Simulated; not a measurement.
# ZnCu3: a test of stability by relaxation, part 2 of 4

Aim: for ZnCu3, relax the cell and break the symmetry and see whether a relaxation comes back.

DFT PBEsol, scalar-relativistic, plane waves, PAW. The steps go on from the part before.

### Step 3. Full relaxation

input.yaml reads:

```yaml
crystal:
  lattice:
    - [2.5614598416, 0.0, 0.0]
    - [-1.2807299208, 2.2182892936, 0.0]
    - [0.0, 0.0, 8.39758655]
  atoms:
    - { symbol: Zn, position: [0.66666667, 0.33333333, 0.0] }
    - { symbol: Cu, position: [0.66666667, 0.33333333, 0.5] }
    - { symbol: Cu, position: [0.33333333, 0.66666667, 0.25407253] }
    - { symbol: Cu, position: [0.33333333, 0.66666667, 0.74592747] }
basis:
  ecutwfc: 420
kpoints:
  mp_grid: { grid: [18, 18, 6] }
hamiltonian:
  xc: pbesol
scf:
  occupations: { method: gaussian, width: 0.1 }
output:
  forces: true
  stress: true
  eigenvalues: true
  write_density: true
  write_potential: true
  elf: true
  volumetric_format: npy
relax:
  adjacent_minimum: "off"
  f_tol: 0.005
  max_steps: 80
  cell: { stress_tol: 0.05 }
```

Launch:

```
dft run input.yaml --threads 2 --pin off --max-ram 5120MiB --backend cpu --events-out ev --progress --plain --runs-dir out
```

The program printed:

```text
Warning: RAYON_NUM_THREADS=2 ignored (pool sized by the plan → 2); use --threads N
Engine: dft, aarch64-unknown-linux-gnu
Pseudopotentials: kind: paw
Pseudopotential: Zn, paw, valence charge 12, recommended cutoff 420 eV (normal), Zn.paw
Pseudopotential: Cu, paw, valence charge 19, recommended cutoff 420 eV (normal), Cu.paw
Functional definition: PBEsol
  exchange = pbesol_x
  correlation = pbesol_c
Crystal: 4 atoms, lattice volume = 47.716 Å³
Basis set: ecut = 420 eV, 947 PW (Γ), exchange–correlation on 36×36×120 points (8 copies of the dense FFT grid, shifted against one another)
Bands: 42, of which v1, the nominal top of the filled ones, is band 35 counted from 1 (34 counted from 0)
Symmetry: 12 space group operations
Space group: P-6m2 (ITA 187), of the structure as read, at distance tolerance 3.6e-5 Å
k-points: 148 of 1944 (time reversal used)
Non-local potential: Zn, projectors of the file, l = 0: 2, l = 1: 2, l = 2: 3, l = 3: 1
Non-local potential: Cu, projectors of the file, l = 0: 3, l = 1: 2, l = 2: 3, l = 3: 1
PAW form: soft (Blöchl's): semilocal exchange-correlation on the pseudo side does not see the compensation charge
PAW frozen core: Zn, regenerated for the run's functional, and the local potential with it (the file was generated under x = pbe(κ = 0.804, μ = 0.2195149727645171), c = pbe(β = 0.06672455060314922))
PAW frozen core: Cu, regenerated for the run's functional, and the local potential with it (the file was generated under x = pbe(κ = 0.804, μ = 0.2195149727645171), c = pbe(β = 0.06672455060314922))
PAW one-centre angular grid: Zn, 590 points (default); XC on 64 Gauss nodes
PAW one-centre angular grid: Cu, 590 points (default); XC on 64 Gauss nodes
Initial density: superposition of atomic densities (neutral atoms: chi_scale 0, normalization atom), corrected by the library's trained network
Initial wavefunctions: pseudopotential atomic-orbital guess
Functional: x = pbesol(κ = 0.804, μ = 0.12345679012345678), c = pbesol(β = 0.046)
SCF iter   1: F=—  HF=-23047.350234 eV  |F-HF|=—  |Δ(HF+E_count)|=         —  Δρ=1.89e-2  dr2=9.29e-2  ethr=1.77e-3  ⟨swp⟩=5.7  Hψ=21953  notcnv=0  defer=36
preconditioner: auto → Kerker (q_TF=auto, 2.901 Å⁻¹)  [metal: Δε(μ)=0.020 eV  Ē_g=11.344 eV  σ=0.100 eV  W_gap=0.11  n_scr=12 (ndim 8)  ℏωp=36.1 eV  f_vac=0.000  D(μ)=0.94/eV (n_scr^D=4)]
SCF iter   2: F=—  HF=-23047.331279 eV  |F-HF|=—  |Δ(HF+E_count)|=   1.90e-2  Δρ=2.40e-3  dr2=6.10e-3  ethr=1.35e-4  ⟨swp⟩=2.0  Hψ=10526  notcnv=0  defer=311
SCF iter   3: F=—  HF=-23047.330137 eV  |F-HF|=—  |Δ(HF+E_count)|=   1.14e-3  Δρ=2.29e-3  dr2=4.28e-3  ethr=8.84e-6  ⟨swp⟩=1.0  Hψ=6032  notcnv=0  defer=311
SCF iter   4: F=—  HF=-23047.329233 eV  |F-HF|=—  |Δ(HF+E_count)|=   9.05e-4  Δρ=5.35e-4  dr2=7.18e-4  ethr=6.21e-6  ⟨swp⟩=1.2  Hψ=6301  notcnv=0  defer=311
SCF iter   5: F=—  HF=-23047.329248 eV  |F-HF|=—  |Δ(HF+E_count)|=   1.52e-5  Δρ=6.43e-4  dr2=3.42e-4  ethr=1.04e-6  ⟨swp⟩=2.0  Hψ=6939  notcnv=0  defer=311
SCF iter   6: F=—  HF=-23047.329150 eV  |F-HF|=—  |Δ(HF+E_count)|=   9.82e-5  Δρ=1.56e-4  dr2=3.05e-5  ethr=4.95e-7  ⟨swp⟩=2.0  Hψ=7100  notcnv=0  defer=311
SCF iter   7: F=—  HF=-23047.329170 eV  |F-HF|=—  |Δ(HF+E_count)|=   1.97e-5  Δρ=6.45e-5  dr2=2.75e-6  ethr=4.42e-8  ⟨swp⟩=2.0  Hψ=9027  notcnv=0  defer=311
SCF iter   8: F=—  HF=-23047.329169 eV  |F-HF|=—  |Δ(HF+E_count)|=   5.20e-7  Δρ=1.44e-5  dr2=1.99e-7  ethr=3.98e-9  ⟨swp⟩=2.0  Hψ=8047  notcnv=0  defer=311
SCF iter   9: F=-23047.329169 eV  HF=-23047.329169 eV  |F-HF|=2.81e-8  |Δ(HF+E_count)|=   3.09e-8  Δρ=6.48e-6  dr2=2.94e-8  ethr=1.45e-10  ⟨swp⟩=11.8  Hψ=44554  notcnv=0
SCF 1 converged in 9 iterations: F = -23047.329169 eV  dr2 = 2.94e-8
relax step   1: F+E_penalty+E_count = -23047.32916897 eV  Δ(F+E_penalty+E_count) = +0.000e0 eV  max|allowed force component| = 5.878e-2 eV/Å  Δτ_max = 0.0000 Å  P = -1.447 GPa  Ω = 47.716 Å³  (9 SCF iters, dr2 threshold 1.00e-7 eV, accepted)
Crystal: 4 atoms, lattice volume = 47.464 Å³
Basis set: ecut = 420 eV, 945 PW (Γ), exchange–correlation on 36×36×120 points (8 copies of the dense FFT grid, shifted against one another)
Initial density: handed on by an earlier stage of this run
Initial wavefunctions: those handed on with the density
iter 1 solved again at ethr=2.58e-6 eV; its pass at ethr=3.10e-3 eV (dr2=1.78e-3 eV) is discarded
SCF iter   1: F=—  HF=-23047.333776 eV  |F-HF|=—  |Δ(HF+E_count)|=         —  Δρ=2.23e-3  dr2=1.72e-3  ethr=2.58e-6  ⟨swp⟩=2.0  Hψ=26266  notcnv=0
preconditioner: auto → Kerker (q_TF=auto, 2.904 Å⁻¹)  [metal: Δε(μ)=0.032 eV  Ē_g=11.445 eV  σ=0.100 eV  W_gap=0.18  n_scr=12 (ndim 8)  ℏωp=36.2 eV  f_vac=0.000  D(μ)=0.93/eV (n_scr^D=4)]
SCF iter   2: F=—  HF=-23047.333515 eV  |F-HF|=—  |Δ(HF+E_count)|=   2.61e-4  Δρ=5.21e-4  dr2=1.51e-4  ethr=2.49e-6  ⟨swp⟩=2.1  Hψ=7788  notcnv=0
SCF iter   3: F=—  HF=-23047.333470 eV  |F-HF|=—  |Δ(HF+E_count)|=   4.50e-5  Δρ=3.85e-4  dr2=8.32e-5  ethr=2.18e-7  ⟨swp⟩=2.3  Hψ=9402  notcnv=0
SCF iter   4: F=—  HF=-23047.333459 eV  |F-HF|=—  |Δ(HF+E_count)|=   1.08e-5  Δρ=8.84e-5  dr2=4.73e-6  ethr=1.21e-7  ⟨swp⟩=2.2  Hψ=8201  notcnv=0
SCF iter   5: F=—  HF=-23047.333461 eV  |F-HF|=—  |Δ(HF+E_count)|=   1.83e-6  Δρ=3.94e-5  dr2=7.34e-7  ethr=6.85e-9  ⟨swp⟩=2.0  Hψ=8649  notcnv=0
SCF iter   6: F=-23047.333460 eV  HF=-23047.333461 eV  |F-HF|=4.06e-7  |Δ(HF+E_count)|=   4.96e-8  Δρ=1.89e-5  dr2=2.95e-7  ethr=5.80e-10  ⟨swp⟩=9.3  Hψ=46205  notcnv=0
SCF 2 converged in 6 iterations: F = -23047.333460 eV  dr2 = 2.95e-7
relax step   2: F+E_penalty+E_count = -23047.33346028 eV  Δ(F+E_penalty+E_count) = -4.291e-3 eV  max|allowed force component| = 3.283e-2 eV/Å  Δτ_max = 0.0020 Å  P = -0.685 GPa  Ω = 47.464 Å³  energy of the carried Pulay correction = +1.845e-4 eV  (6 SCF iters, dr2 threshold 4.00e-7 eV, accepted)
Crystal: 4 atoms, lattice volume = 47.219 Å³
iter 1 solved again at ethr=2.63e-6 eV; its pass at ethr=3.10e-3 eV (dr2=1.81e-3 eV) is discarded
SCF iter   1: F=—  HF=-23047.335932 eV  |F-HF|=—  |Δ(HF+E_count)|=         —  Δρ=2.28e-3  dr2=1.74e-3  ethr=2.63e-6  ⟨swp⟩=1.9  Hψ=28950  notcnv=0
preconditioner: auto → Kerker (q_TF=auto, 2.906 Å⁻¹)  [metal: Δε(μ)=0.035 eV  Ē_g=11.478 eV  σ=0.100 eV  W_gap=0.19  n_scr=12 (ndim 8)  ℏωp=36.2 eV  f_vac=0.000  D(μ)=0.93/eV (n_scr^D=4)]
SCF iter   2: F=—  HF=-23047.335659 eV  |F-HF|=—  |Δ(HF+E_count)|=   2.73e-4  Δρ=6.10e-4  dr2=1.67e-4  ethr=2.52e-6  ⟨swp⟩=2.2  Hψ=8141  notcnv=0
SCF iter   3: F=—  HF=-23047.335610 eV  |F-HF|=—  |Δ(HF+E_count)|=   4.92e-5  Δρ=3.69e-4  dr2=7.04e-5  ethr=2.42e-7  ⟨swp⟩=2.2  Hψ=9372  notcnv=0
SCF iter   4: F=—  HF=-23047.335601 eV  |F-HF|=—  |Δ(HF+E_count)|=   8.80e-6  Δρ=8.47e-5  dr2=3.46e-6  ethr=1.02e-7  ⟨swp⟩=2.2  Hψ=8253  notcnv=0
iter 5 did not close the SCF: its close was put off for the readings that it lacked (scf_convergence_deferred on its scf_iter line)
SCF iter   5: F=-23047.335602 eV  HF=-23047.335603 eV  |F-HF|=4.44e-7  |Δ(HF+E_count)|=   1.70e-6  Δρ=2.64e-5  dr2=3.72e-7  ethr=5.01e-9  ⟨swp⟩=2.0  Hψ=9609  notcnv=0
SCF iter   6: F=-23047.335603 eV  HF=-23047.335603 eV  |F-HF|=1.40e-7  |Δ(HF+E_count)|=   1.07e-8  Δρ=1.61e-5  dr2=1.11e-7  ethr=5.38e-10  ⟨swp⟩=6.8  Hψ=42462  notcnv=0
SCF 3 converged in 6 iterations: F = -23047.335603 eV  dr2 = 1.11e-7
relax step   3: F+E_penalty+E_count = -23047.33560279 eV  Δ(F+E_penalty+E_count) = -2.143e-3 eV  max|allowed force component| = 4.788e-3 eV/Å  Δτ_max = 0.0027 Å  P = +0.099 GPa  Ω = 47.219 Å³  energy of the carried Pulay correction = +3.650e-4 eV  (6 SCF iters, dr2 threshold 4.00e-7 eV, accepted)
Crystal: 4 atoms, lattice volume = 47.247 Å³
iter 1 solved again at ethr=3.13e-8 eV; its pass at ethr=3.10e-3 eV (dr2=2.16e-5 eV) is discarded
SCF iter   1: F=—  HF=-23047.335604 eV  |F-HF|=—  |Δ(HF+E_count)|=         —  Δρ=2.44e-4  dr2=2.07e-5  ethr=3.13e-8  ⟨swp⟩=2.0  Hψ=25150  notcnv=0
preconditioner: auto → Kerker (q_TF=auto, 2.906 Å⁻¹)  [metal: Δε(μ)=0.034 eV  Ē_g=11.484 eV  σ=0.100 eV  W_gap=0.19  n_scr=12 (ndim 8)  ℏωp=36.2 eV  f_vac=0.000  D(μ)=0.92/eV (n_scr^D=4)]
SCF iter   2: F=—  HF=-23047.335595 eV  |F-HF|=—  |Δ(HF+E_count)|=   9.20e-6  Δρ=6.74e-5  dr2=2.01e-6  ethr=2.99e-8  ⟨swp⟩=2.5  Hψ=8248  notcnv=0
SCF iter   3: F=—  HF=-23047.335594 eV  |F-HF|=—  |Δ(HF+E_count)|=   5.97e-7  Δρ=3.61e-5  dr2=7.03e-7  ethr=2.92e-9  ⟨swp⟩=2.2  Hψ=9435  notcnv=0
SCF iter   4: F=—  HF=-23047.335594 eV  |F-HF|=—  |Δ(HF+E_count)|=   7.19e-8  Δρ=8.77e-6  dr2=3.06e-8  ethr=1.02e-9  ⟨swp⟩=2.1  Hψ=8131  notcnv=0
iter 5 did not close the SCF: its close was put off for the readings that it lacked (scf_convergence_deferred on its scf_iter line)
SCF iter   5: F=-23047.335594 eV  HF=-23047.335594 eV  |F-HF|=2.77e-8  |Δ(HF+E_count)|=   2.41e-8  Δρ=6.32e-6  dr2=1.33e-8  ethr=4.43e-11  ⟨swp⟩=2.0  Hψ=10029  notcnv=0
SCF iter   6: F=-23047.335594 eV  HF=-23047.335594 eV  |F-HF|=4.62e-10  |Δ(HF+E_count)|=   7.51e-9  Δρ=1.10e-6  dr2=1.08e-9  ethr=1.92e-11  ⟨swp⟩=5.5  Hψ=36263  notcnv=0
SCF 4 converged in 6 iterations: F = -23047.335594 eV  dr2 = 1.08e-9
relax step   4: F+E_penalty+E_count = -23047.33559418 eV  Δ(F+E_penalty+E_count) = +8.609e-6 eV  max|allowed force component| = 6.178e-4 eV/Å  Δτ_max = 0.0005 Å  P = +0.009 GPa  Ω = 47.247 Å³  energy of the carried Pulay correction = +3.445e-4 eV  (6 SCF iters, dr2 threshold 2.48e-8 eV, accepted)
Initial wavefunctions: pseudopotential atomic-orbital guess (no wavefunctions were taken with the density)
iter 1 solved again at ethr=5.91e-8 eV; its pass at ethr=3.10e-3 eV (dr2=4.08e-5 eV) is discarded
SCF iter   1: F=—  HF=-23047.335216 eV  |F-HF|=—  |Δ(HF+E_count)|=         —  Δρ=3.33e-5  dr2=8.24e-8  ethr=5.91e-8  ⟨swp⟩=3.1  Hψ=39413  notcnv=0
preconditioner: auto → Kerker (q_TF=auto, 2.906 Å⁻¹)  [metal: Δε(μ)=0.034 eV  Ē_g=11.483 eV  σ=0.100 eV  W_gap=0.19  n_scr=12 (ndim 8)  ℏωp=36.2 eV  f_vac=0.000  D(μ)=0.92/eV (n_scr^D=4)]
SCF iter   2: F=—  HF=-23047.335225 eV  |F-HF|=—  |Δ(HF+E_count)|=   9.51e-6  Δρ=2.53e-5  dr2=1.21e-7  ethr=1.19e-10  ⟨swp⟩=2.1  Hψ=11520  notcnv=0
SCF iter   3: F=—  HF=-23047.335225 eV  |F-HF|=—  |Δ(HF+E_count)|=   5.02e-9  Δρ=8.49e-6  dr2=1.31e-8  ethr=1.19e-10  ⟨swp⟩=2.0  Hψ=6998  notcnv=0
SCF iter   4: F=—  HF=-23047.335225 eV  |F-HF|=—  |Δ(HF+E_count)|=   5.10e-9  Δρ=2.05e-6  dr2=2.67e-9  ethr=1.90e-11  ⟨swp⟩=2.0  Hψ=9523  notcnv=0
SCF iter   5: F=—  HF=-23047.335225 eV  |F-HF|=—  |Δ(HF+E_count)|=  2.55e-10  Δρ=7.05e-7  dr2=4.09e-10  ethr=3.87e-12  ⟨swp⟩=2.6  Hψ=9663  notcnv=0
SCF iter   6: F=—  HF=-23047.335225 eV  |F-HF|=—  |Δ(HF+E_count)|=  1.46e-11  Δρ=5.83e-7  dr2=3.16e-10  ethr=1.00e-12  ⟨swp⟩=2.0  Hψ=9487  notcnv=0
SCF iter   7: F=—  HF=-23047.335225 eV  |F-HF|=—  |Δ(HF+E_count)|=  3.64e-11  Δρ=1.87e-7  dr2=7.27e-11  ethr=1.00e-12  ⟨swp⟩=1.0  Hψ=6216  notcnv=0
SCF iter   8: F=-23047.335225 eV  HF=-23047.335225 eV  |F-HF|=1.09e-11  |Δ(HF+E_count)|=  3.64e-12  Δρ=7.62e-8  dr2=3.12e-12  ethr=1.00e-12  ⟨swp⟩=5.2  Hψ=27005  notcnv=0
SCF 5 converged in 8 iterations: F = -23047.335225 eV  dr2 = 3.12e-12
relax step   5: F+E_penalty+E_count = -23047.33522534 eV  Δ(F+E_penalty+E_count) = +3.688e-4 eV  max|allowed force component| = 5.599e-4 eV/Å  Δτ_max = 0.0000 Å  P = +0.014 GPa  Ω = 47.247 Å³  stress off target by 1.42e-2 GPa  SCF on the basis re-selected at this cell (its energy is not comparable with the rows above)  (8 SCF iters)
basis re-selected at this cell: Δ(F+E_penalty+E_count) = +3.688e-4 eV, ΔP = +0.005 GPa vs the last step (what re-selecting the basis moved, of the pressure what is left beyond the Pulay correction that the steps carried, after the strain that the cell walked since its last selection, with what the two solves' SCF thresholds leave and, on support functions, any second-order correction that the steps lacked; it is no measure of the basis error at this ecutwfc). This SCF's stress stands 1.42e-2 GPa from its target on what of the cell is left free (relax.cell.stress_tol is 5.00e-2 GPa) and its largest allowed force component is 5.60e-4 eV/Å (relax.f_tol is 5.00e-3 eV/Å): within both
SCF converged after 8 iterations
Free energy (F): -23047.335225 eV
Harris-Foulkes:  -23047.335225 eV  (|F-HF|=1.09e-11)
Internal energy: -23047.330638 eV  (E = F + TS)
E sigma→0 (E₀):  -23047.332932 eV
Entropy (-TS):   -0.004587 eV (-1.147 meV/atom)
Fermi energy:    16.171559 eV
--- Per-component energies (eV) ---
  E_band       = -1005.254412
  E_kinetic    = 1034.018875
  E_local      = -14484.014836  (includes V_loc(G=0)·N_el)
  E_nonlocal   = 1784.717746
  E_hartree    = 6398.884759
  E_xc         = -405.363469
  E_vxc        = -402.063373  (∫ρ·V_xc dr)
  E_paw        = -6664.801962  (= ΣΔE_a)
  E_vpaw       = -1735.682618  (= ΣTr[D̂ρ^β])
  E_aug_tail   = 0.000396  (compensation charges beyond the density's cutoff)
  E_ewald      = -10712.188109
  E_core_change = 1.415961  (= ΣΔE_core)
  E_smearing   = -0.004587  (= −TS)
  E_closure    = -0.000000  (closes the sum)
  Σ components = -23047.335225   (vs F -23047.335225, Δ=0.00e0)
--- Forces (eV/Å), atoms counted from 1 ---
  atom   1  Zn     0.00000000     0.00000000     0.00000000
  atom   2  Cu     0.00000000    -0.00000000     0.00000000
  atom   3  Cu    -0.00000000    -0.00000000    -0.00055994
  atom   4  Cu    -0.00000000    -0.00000000     0.00055994
  max |Σ_I F_I| component: 3.24e-17 eV/Å
--- Stress (GPa, compression-positive) ---
        0.013696      -0.000000      -0.000000
       -0.000000       0.013696       0.000000
       -0.000000       0.000000       0.014166
  P = ⅓ Tr σ = 0.0139 GPa (0.139 kbar)
--- Band table (eV; the first three rows and the last of 148) ---
  k-point 0: bands = ["-96.2651", "-96.2650", "-96.0241", "-53.8260", "-53.8184", "-53.7299", "-53.7299", "-53.7297", "-53.7297", "-53.5592", "-53.4943", "-53.4943", "5.5843", "7.4709", "8.3975", "8.3975", "8.4630", "8.7098", "9.0040", "9.0040", "11.3044", "12.5879", "13.0756", "13.0756", "13.1019", "13.1117", "13.1117", "13.2904", "13.2904", "13.7313", "13.7313", "14.0319", "14.0319", "14.3833", "14.3833", "14.5368", "18.9496", "27.9548", "27.9975", "36.0416", "36.0416", "36.3750"]
  k-point 1: bands = ["-96.2651", "-96.2650", "-96.0241", "-53.8260", "-53.8184", "-53.7299", "-53.7299", "-53.7297", "-53.7297", "-53.5592", "-53.4943", "-53.4943", "5.6162", "7.3978", "8.1004", "8.3975", "8.3975", "9.0040", "9.0040", "9.2455", "11.2580", "12.6050", "13.0723", "13.0723", "13.1031", "13.1169", "13.1169", "13.2897", "13.2897", "13.7281", "13.7281", "14.0334", "14.0334", "14.2210", "14.3838", "14.3838", "19.4426", "25.9811", "30.0690", "36.0655", "36.0655", "36.3685"]
  k-point 2: bands = ["-96.2651", "-96.2650", "-96.0241", "-53.8260", "-53.8184", "-53.7299", "-53.7299", "-53.7297", "-53.7297", "-53.5592", "-53.4943", "-53.4943", "5.6885", "7.2046", "7.8964", "8.3975", "8.3975", "9.0039", "9.0039", "9.9250", "11.0920", "12.6630", "13.0674", "13.0674", "13.1129", "13.1257", "13.1257", "13.2883", "13.2883", "13.6219", "13.7216", "13.7216", "14.0365", "14.0365", "14.3847", "14.3847", "20.6026", "24.1298", "32.2326", "36.1174", "36.1174", "36.3549"]
  k-point 147: bands = ["-96.2551", "-96.2551", "-96.0144", "-53.8102", "-53.8076", "-53.7886", "-53.7862", "-53.7857", "-53.7854", "-53.5533", "-53.5495", "-53.5480", "8.2951", "8.3050", "8.3052", "8.3749", "8.6833", "12.0131", "12.0152", "12.2666", "12.3567", "12.4142", "12.6605", "12.7060", "12.7166", "12.7758", "13.0232", "13.7085", "13.9113", "14.0516", "14.0913", "14.4455", "17.5291", "18.0450", "18.2858", "19.3408", "19.5485", "19.6415", "22.9989", "23.1231", "23.1809", "23.7663"]
--- Relaxed structure (4 steps of the walk, 4 accepted, 1 SCFs on fresh bases) ---
  F+E_penalty+E_count = -23047.33522534 eV   max|allowed force component| = 5.599e-4 eV/Å   (the final SCF, on the basis selected at the relaxed cell)
  cell:  # Å, volume = 47.2468 Å³
    - [2.5652645701865633, 2.90157197948591e-33, 0.0]
    - [-1.2826322850932816, 2.221584285209733, 0.0]
    - [0.0, 0.0, 8.29044519178174]
  atoms:
    - { symbol: Zn, position: [0.6666666666666666, 0.33333333333333337, 3.227719553796991e-21] }
    - { symbol: Cu, position: [0.6666666666666666, 0.33333333333333337, 0.5] }
    - { symbol: Cu, position: [0.3333333333333333, 0.6666666666666666, 0.25457372091129393] }
    - { symbol: Cu, position: [0.3333333333333333, 0.6666666666666666, 0.7454262790887062] }
```

Wall time 84 s (2 threads of Arm Neoverse V1, shared host); peak memory 0.5 GiB.

Relaxation path:

| step | E - E(step 1) (eV/cell) | largest force component (eV/Å) | pressure (GPa) | volume (Å³) |
| --- | --- | --- | --- | --- |
| 1 | 0.0000 | 0.0588 | -1.45 | 47.72 |
| 2 | -0.0043 | 0.0328 | -0.69 | 47.46 |
| 3 | -0.0064 | 0.0048 | 0.10 | 47.22 |
| 4 | -0.0064 | 0.0006 | 0.01 | 47.25 |
| 5 | -0.0061 | 0.0006 | 0.01 | 47.25 |

Step 1 is the start. Step 5 repeats the geometry before it on a plane-wave basis chosen anew for that cell, so its energy need not be comparable with the rows above.

|  | before | after | change |
| --- | --- | --- | --- |
| a (Å) | 2.561 | 2.565 | +0.1 % |
| b (Å) | 2.561 | 2.565 | +0.1 % |
| c (Å) | 8.398 | 8.290 | -1.3 % |
| volume (Å³/atom) | 11.93 | 11.81 | -1.0 % |
| shortest distance (Å) | 2.540 | 2.517 | -0.9 % |
| space group (0.01 Å) | P-6m2 | P-6m2 | same |

The run keeps the 12 symmetry operations of the start, so it could not have lowered the symmetry.

Density in a lattice plane of the grid's cell (edges 2.57 and 8.29 Å, at 0.333 of the third edge), which holds Zn and Cu.

Ten even steps from '0' (0.21 e/Å³) to '9' (55.97 e/Å³):
```
00000100
00000000
00000000
00000000
00000000
00000000
00000000
00000000
00000210
00002971
00000210
00000000
00000000
00000000
00000000
00000000
00000000
00000000
00000100
00001640
```
Columns run along the first of these edges and rows up along the second, over one cell in 8 and 20 even steps from the bottom left corner. Atoms in the plane (fractional): Zn at (0.67, 0.00), Cu at (0.67, 0.50).

ELF in the same plane.

Ten even steps from '0' (0.00) to '9' (0.88):
```
23220001
23322222
22223333
11122332
12212332
11122332
22222222
22221221
12223542
12225983
12223542
22221221
22222222
11122332
12212332
11122332
22223333
23322222
23220001
22210000
```
Columns run along the first of these edges and rows up along the second, over one cell in 8 and 20 even steps from the bottom left corner. Atoms in the plane (fractional): Zn at (0.67, 0.00), Cu at (0.67, 0.50).

Both are smooth fields of the valence electrons: close to the nuclei they are not physical.

(Continued in part 3 of 4.)
